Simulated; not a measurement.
# C2H8AlN: a spread of methods and bases

Aim: run C2H8AlN under a spread of inputs, and see what each costs and gives.

Method: the settings change from run to run; program: unnamed code, Gaussian basis.

### 1 The relaxed structure

An earlier PBE0-D4 in a triple-zeta def2 set relaxation fixed the geometry.

SMILES `[CH3][Al]([CH3])[NH2]`, 12 atoms, charge 0, spin multiplicity 1.

Atoms are counted from 1 here; the program's logs count them from 0.

Bond lengths: C1–Al2 1.954 Å, C1–H5 1.093 Å, C1–H6 1.095 Å, C1–H7 1.095 Å, Al2–C3 1.954 Å, Al2–N4 1.774 Å, C3–H8 1.096 Å, C3–H9 1.093 Å, C3–H10 1.094 Å, N4–H11 1.007 Å, N4–H12 1.007 Å. Angles: Al2–C1–H5 112.8°, Al2–C1–H6 111.0°, Al2–C1–H7 111.3°, H5–C1–H6 107.5°, H5–C1–H7 107.6°, H6–C1–H7 106.3°, C1–Al2–C3 123.5°, C1–Al2–N4 118.4°, C3–Al2–N4 118.1°, Al2–C3–H8 110.8°, Al2–C3–H9 112.4°, Al2–C3–H10 111.9°, H8–C3–H9 107.0°, H8–C3–H10 106.6°, H9–C3–H10 107.8°, Al2–N4–H11 125.1°, Al2–N4–H12 125.0°, H11–N4–H12 109.9°.

Coordinates:

```
C    -0.45390    1.61473   -0.83127
Al   -0.08322   -0.14241   -0.06175
C     1.16796   -0.43234    1.41119
N    -0.91666   -1.55349   -0.74153
H    -1.12942    1.56703   -1.68933
H    -0.91005    2.27972   -0.09012
H     0.46681    2.10697   -1.16121
H     2.19232   -0.53484    1.03657
H     0.94232   -1.34014    1.97738
H     1.17425    0.40665    2.11303
H    -0.80738   -2.50114   -0.41842
H    -1.56613   -1.52584   -1.51076
```

### 2 SPW92/6-31G

Set apart from the defaults: finite nuclei, high accuracy, the search for lower states set to light.

File in.yaml:

```yaml
crystal:
  periodic: [false, false, false]
  atoms:
    - {symbol: C, position_ang: [-0.453898, 1.614732, -0.831267]}
    - {symbol: Al, position_ang: [-0.083219, -0.142412, -0.061747]}
    - {symbol: C, position_ang: [1.167957, -0.432341, 1.411195]}
    - {symbol: N, position_ang: [-0.916656, -1.553492, -0.741534]}
    - {symbol: H, position_ang: [-1.129424, 1.567027, -1.689329]}
    - {symbol: H, position_ang: [-0.910055, 2.279724, -0.090118]}
    - {symbol: H, position_ang: [0.466806, 2.106972, -1.161210]}
    - {symbol: H, position_ang: [2.192318, -0.534840, 1.036566]}
    - {symbol: H, position_ang: [0.942322, -1.340145, 1.977385]}
    - {symbol: H, position_ang: [1.174254, 0.406648, 2.113033]}
    - {symbol: H, position_ang: [-0.807378, -2.501137, -0.418417]}
    - {symbol: H, position_ang: [-1.566126, -1.525836, -1.510758]}
basis:
  gaussian: {orbitals: 6-31G, nuclear_model: gaussian}
hamiltonian: {xc: {name: SPW92}}
accuracy: high
scf: {lower_state_search: light}
output: {forces: true}
```

Launch:

```sh
dft run in.yaml --threads 4 --pin off --events-out ev --progress --plain --max-ram 10444MiB
```

Output, shortened:

```text
Functional definition: SPW92
  name "SPW92"
  cite "Dirac, Proc. Camb. Phil. Soc. 26, 376 (1930) doi:10.1017/S0305004100016108"
  cite "Slater, Phys. Rev. 81, 385 (1951) doi:10.1103/PhysRev.81.385"
  cite "Perdew & Wang, Phys. Rev. B 45, 13244 (1992) doi:10.1103/PhysRevB.45.13244"
[...]
1511 factors; integrals over basis functions are off by at most 4.7e-9 eV
[...]
mean field -10228.56659981 eV, -375.8928893715 hartree, gradient 4.4e-8 eV, S^2 0.000000; 0 other end points of the search recorded, 0 dependent functions left out
[...]
reference -10228.56660403 eV, -375.8928895266 hartree; 20, 20 occupied and 36, 36 virtual orbitals, 1511 factors
Total energy: -10228.56660403 eV, -375.8928895266 hartree
Atom 0 at    -0.453898     1.614732    -0.831267 Å, force     0.028144    -0.195510     0.075305 eV/Å
Atom 1 at    -0.083219    -0.142412    -0.061747 Å, force     0.183306     0.353346     0.177414 eV/Å
Atom 2 at     1.167957    -0.432341     1.411195 Å, force    -0.118530    -0.009605    -0.183420 eV/Å
Atom 3 at    -0.916656    -1.553492    -0.741534 Å, force     0.031578     0.048428     0.024236 eV/Å
Atom 4 at    -1.129424     1.567027    -1.689329 Å, force    -0.263517    -0.073829    -0.331096 eV/Å
Atom 5 at    -0.910055     2.279724    -0.090118 Å, force    -0.186915     0.207627     0.321751 eV/Å
Atom 6 at     0.466806     2.106972    -1.161210 Å, force     0.386130     0.132146    -0.125343 eV/Å
Atom 7 at     2.192318    -0.534840     1.036566 Å, force     0.389496    -0.034487    -0.192254 eV/Å
Atom 8 at     0.942322    -1.340145     1.977385 Å, force    -0.136000    -0.360865     0.196132 eV/Å
Atom 9 at     1.174254     0.406648     2.113033 Å, force    -0.066405     0.346861     0.237687 eV/Å
Atom 10 at    -0.807378    -2.501137    -0.418417 Å, force     0.188028    -0.610385     0.353429 eV/Å
Atom 11 at    -1.566126    -1.525836    -1.510758 Å, force    -0.435314     0.196273    -0.553840 eV/Å
Dipole moment:    -0.072890    -0.140065    -0.067772 e Å
```

Run time: 1.6 s. Hardware: 4 threads of Arm Neoverse V1, shared host.

Largest force 0.731 eV/Å, dipole 0.83 D.

### 3 LC-wPBE/cc-pVTZ

Changes to in.yaml since step 2:

```diff
@@ -16,6 +16,4 @@
 basis:
-  gaussian: {orbitals: 6-31G, nuclear_model: gaussian}
-hamiltonian: {xc: {name: SPW92}}
-accuracy: high
-scf: {lower_state_search: light}
+  gaussian: {orbitals: cc-pVTZ}
+hamiltonian: {xc: {name: LC-wPBE}}
 output: {forces: true}
```

Launched as before.

Output, shortened:

```text
Functional definition: LC-wPBE
  name "LC-wPBE"
  cite "Vydrov & Scuseria, J. Chem. Phys. 125, 234109 (2006) doi:10.1063/1.2409292"
  cite "Heyd & Scuseria, J. Chem. Phys. 120, 7274 (2004) doi:10.1063/1.1668634"
  cite "Ernzerhof & Perdew, J. Chem. Phys. 109, 3313 (1998) doi:10.1063/1.476928"
  cite "Perdew, Burke & Ernzerhof, Phys. Rev. Lett. 77, 3865 (1996) doi:10.1103/PhysRevLett.77.3865"
  parent pbe
[...]
1256 factors; their error is unknown
441 factors; integrals over basis functions are off by at most 2.3e-5 eV
[...]
mean field -10290.31356312 eV, -378.1620484196 hartree, gradient 2.4e-5 eV, S^2 0.000000; 0 other end points of the search recorded, 0 dependent functions left out
[...]
reference -10290.31356313 eV, -378.1620484199 hartree; 20, 20 occupied and 216, 216 virtual orbitals, 1256 factors
Total energy: -10290.31356313 eV, -378.1620484199 hartree
[...]
Atom 2 at     1.167957    -0.432341     1.411195 Å, force     0.040818     0.005936     0.039768 eV/Å
Atom 3 at    -0.916656    -1.553492    -0.741534 Å, force    -0.062660    -0.106325    -0.049582 eV/Å
Atom 4 at    -1.129424     1.567027    -1.689329 Å, force     0.053720     0.004882     0.066938 eV/Å
Atom 5 at    -0.910055     2.279724    -0.090118 Å, force     0.035141    -0.051487    -0.063090 eV/Å
Atom 6 at     0.466806     2.106972    -1.161210 Å, force    -0.075589    -0.035476     0.022911 eV/Å
Atom 7 at     2.192318    -0.534840     1.036566 Å, force    -0.078540     0.009886     0.029985 eV/Å
Atom 8 at     0.942322    -1.340145     1.977385 Å, force     0.019522     0.067642    -0.045306 eV/Å
Atom 9 at     1.174254     0.406648     2.113033 Å, force     0.001729    -0.066377    -0.046171 eV/Å
Atom 10 at    -0.807378    -2.501137    -0.418417 Å, force    -0.006305     0.055856    -0.016945 eV/Å
Atom 11 at    -1.566126    -1.525836    -1.510758 Å, force     0.037523     0.000262     0.043645 eV/Å
Dipole moment:    -0.060221    -0.105007    -0.050844 e Å
```

Run time: 2.6 s. Hardware: 4 threads of Arm Neoverse V1, shared host.

Largest force 0.133 eV/Å, dipole 0.63 D.

### 4 RPBE/aug-cc-pVTZ

This run has a grid of angular degree 23.

Changes to in.yaml since step 3:

```diff
@@ -16,4 +16,4 @@
 basis:
-  gaussian: {orbitals: cc-pVTZ}
-hamiltonian: {xc: {name: LC-wPBE}}
+  gaussian: {orbitals: aug-cc-pVTZ, final_grid: {core_spheres: 8, valence_spheres: 7, degree: 23}}
+hamiltonian: {xc: {name: RPBE}}
 output: {forces: true}
```

Same command.

Output, shortened:

```text
Functional definition: RPBE
  name "RPBE"
  cite "Hammer, Hansen & Nørskov, Phys. Rev. B 59, 7413 (1999) doi:10.1103/PhysRevB.59.7413"
  cite "Perdew, Burke & Ernzerhof, Phys. Rev. Lett. 77, 3865 (1996) doi:10.1103/PhysRevLett.77.3865"
[...]
1463 factors; their error is unknown
[...]
mean field -10294.33505076 eV, -378.3098353644 hartree, gradient 3.2e-5 eV, S^2 0.000000; 0 other end points of the search recorded, 0 dependent functions left out
[...]
reference -10294.33512857 eV, -378.3098382240 hartree; 20, 20 occupied and 352, 352 virtual orbitals, 1463 factors
Total energy: -10294.33512857 eV, -378.3098382240 hartree
Atom 0 at    -0.453898     1.614732    -0.831267 Å, force    -0.023912     0.062226    -0.045644 eV/Å
Atom 1 at    -0.083219    -0.142412    -0.061747 Å, force     0.162985     0.286547     0.138945 eV/Å
Atom 2 at     1.167957    -0.432341     1.411195 Å, force     0.043651    -0.022812     0.064067 eV/Å
Atom 3 at    -0.916656    -1.553492    -0.741534 Å, force    -0.105257    -0.175649    -0.081836 eV/Å
Atom 4 at    -1.129424     1.567027    -1.689329 Å, force    -0.155798     0.014807    -0.204706 eV/Å
Atom 5 at    -0.910055     2.279724    -0.090118 Å, force    -0.104721     0.168252     0.157650 eV/Å
Atom 6 at     0.466806     2.106972    -1.161210 Å, force     0.201637     0.131769    -0.082834 eV/Å
Atom 7 at     2.192318    -0.534840     1.036566 Å, force     0.248068    -0.022327    -0.068351 eV/Å
Atom 8 at     0.942322    -1.340145     1.977385 Å, force    -0.031488    -0.213042     0.149036 eV/Å
Atom 9 at     1.174254     0.406648     2.113033 Å, force     0.011309     0.185895     0.175416 eV/Å
Atom 10 at    -0.807378    -2.501137    -0.418417 Å, force     0.009222    -0.378946     0.090371 eV/Å
Atom 11 at    -1.566126    -1.525836    -1.510758 Å, force    -0.255695    -0.036722    -0.292114 eV/Å
Dipole moment:    -0.050725    -0.089421    -0.042975 e Å
```

Run time: 3.3 s. Hardware: 4 threads of Arm Neoverse V1, shared host; peak memory 0.58 GiB.

Largest force 0.390 eV/Å, dipole 0.54 D.

### 5 B3LYP5/def2-TZVPP

Set apart from the defaults: the search for lower states set to off.

Changes to in.yaml since step 4:

```diff
@@ -16,4 +16,5 @@
 basis:
-  gaussian: {orbitals: aug-cc-pVTZ, final_grid: {core_spheres: 8, valence_spheres: 7, degree: 23}}
-hamiltonian: {xc: {name: RPBE}}
+  gaussian: {orbitals: def2-TZVPP}
+hamiltonian: {xc: {name: B3LYP5}}
+scf: {lower_state_search: off}
 output: {forces: true}
```

Launched as before.

Output, shortened:

```text
Functional definition: B3LYP5
  name "B3LYP5"
  cite "Stephens, Devlin, Chabalowski & Frisch, J. Phys. Chem. 98, 11623 (1994) doi:10.1021/j100096a001"
  cite "Becke, Phys. Rev. A 38, 3098 (1988) doi:10.1103/PhysRevA.38.3098"
  cite "Lee, Yang & Parr, Phys. Rev. B 37, 785 (1988) doi:10.1103/PhysRevB.37.785"
  cite "Vosko, Wilk & Nusair, Can. J. Phys. 58, 1200 (1980) doi:10.1139/p80-159"
[...]
1280 factors; their error is unknown
[...]
mean field -10291.78818876 eV, -378.2162399123 hartree, gradient 8.0e-6 eV, S^2 0.000000; 0 other end points of the search recorded, 0 dependent functions left out
[...]
reference -10291.78848473 eV, -378.2162507892 hartree; 20, 20 occupied and 227, 227 virtual orbitals, 1280 factors
Total energy: -10291.78848473 eV, -378.2162507892 hartree
Atom 0 at    -0.453898     1.614732    -0.831267 Å, force    -0.019937     0.093785    -0.042783 eV/Å
[...]
Atom 4 at    -1.129424     1.567027    -1.689329 Å, force     0.022663     0.021652     0.023515 eV/Å
Atom 5 at    -0.910055     2.279724    -0.090118 Å, force     0.011152    -0.007951    -0.033063 eV/Å
Atom 6 at     0.466806     2.106972    -1.161210 Å, force    -0.034707    -0.001287     0.001560 eV/Å
Atom 7 at     2.192318    -0.534840     1.036566 Å, force    -0.018076     0.003254     0.024637 eV/Å
Atom 8 at     0.942322    -1.340145     1.977385 Å, force     0.022068     0.026988    -0.005772 eV/Å
Atom 9 at     1.174254     0.406648     2.113033 Å, force     0.007959    -0.032480    -0.006874 eV/Å
Atom 10 at    -0.807378    -2.501137    -0.418417 Å, force    -0.019144    -0.044976    -0.011285 eV/Å
Atom 11 at    -1.566126    -1.525836    -1.510758 Å, force    -0.027987    -0.032607    -0.026733 eV/Å
Dipole moment:    -0.061744    -0.107279    -0.052147 e Å
Checks for a lower state left out: stability, starts, cluster_reference, orbital_swaps, neighbouring_geometries, increment
```

Run time: 2.8 s. Hardware: 4 threads of Arm Neoverse V1, shared host; peak memory 0.59 GiB.

Largest force 0.105 eV/Å, dipole 0.65 D.

### 6 BHLYP/cc-pVTZ-DK

This run has D3(BJ) with three-body dispersion.

Changes to in.yaml since step 5:

```diff
@@ -16,5 +16,4 @@
 basis:
-  gaussian: {orbitals: def2-TZVPP}
-hamiltonian: {xc: {name: B3LYP5}}
-scf: {lower_state_search: off}
+  gaussian: {orbitals: cc-pVTZ-DK}
+hamiltonian: {xc: {name: BHLYP}, dispersion: d3bjatm}
 output: {forces: true}
```

Same command.

Output, shortened:

```text
Functional definition: BHLYP
  name "BHLYP"
  cite "Becke, J. Chem. Phys. 98, 1372 (1993) doi:10.1063/1.464304"
  cite "Becke, Phys. Rev. A 38, 3098 (1988) doi:10.1103/PhysRevA.38.3098"
  cite "Lee, Yang & Parr, Phys. Rev. B 37, 785 (1988) doi:10.1103/PhysRevB.37.785"
[...]
1381 factors; their error is unknown
[...]
mean field -10306.01626492 eV, -378.7391120669 hartree, gradient 2.7e-5 eV, S^2 0.000000; 0 other end points of the search recorded, 0 dependent functions left out
[...]
reference -10306.01645979 eV, -378.7391192284 hartree; 20, 20 occupied and 216, 216 virtual orbitals, 1381 factors
Total energy: -10306.29483471 eV, -378.7493493182 hartree
Relativity: scalar
Atom 0 at    -0.453898     1.614732    -0.831267 Å, force    -0.038180     0.240702    -0.090768 eV/Å
Atom 1 at    -0.083219    -0.142412    -0.061747 Å, force    -0.053277    -0.087278    -0.042122 eV/Å
Atom 2 at     1.167957    -0.432341     1.411195 Å, force     0.171403    -0.027354     0.192845 eV/Å
Atom 3 at    -0.916656    -1.553492    -0.741534 Å, force    -0.130081    -0.220829    -0.105375 eV/Å
Atom 4 at    -1.129424     1.567027    -1.689329 Å, force     0.186529     0.019038     0.234307 eV/Å
Atom 5 at    -0.910055     2.279724    -0.090118 Å, force     0.120321    -0.174583    -0.205287 eV/Å
Atom 6 at     0.466806     2.106972    -1.161210 Å, force    -0.252254    -0.126429     0.083305 eV/Å
Atom 7 at     2.192318    -0.534840     1.036566 Å, force    -0.268168     0.028603     0.103792 eV/Å
Atom 8 at     0.942322    -1.340145     1.977385 Å, force     0.067211     0.245092    -0.152331 eV/Å
Atom 9 at     1.174254     0.406648     2.113033 Å, force     0.001538    -0.231655    -0.180045 eV/Å
Atom 10 at    -0.807378    -2.501137    -0.418417 Å, force    -0.058449     0.366673    -0.140829 eV/Å
Atom 11 at    -1.566126    -1.525836    -1.510758 Å, force     0.253408    -0.031979     0.302507 eV/Å
Dipole moment:    -0.061060    -0.105225    -0.050840 e Å
```

Wall time 3.5 s (4 threads of Arm Neoverse V1, shared host); peak memory 0.61 GiB.

Largest force 0.397 eV/Å, dipole 0.63 D.

(Part 1 of 2 ends here.)
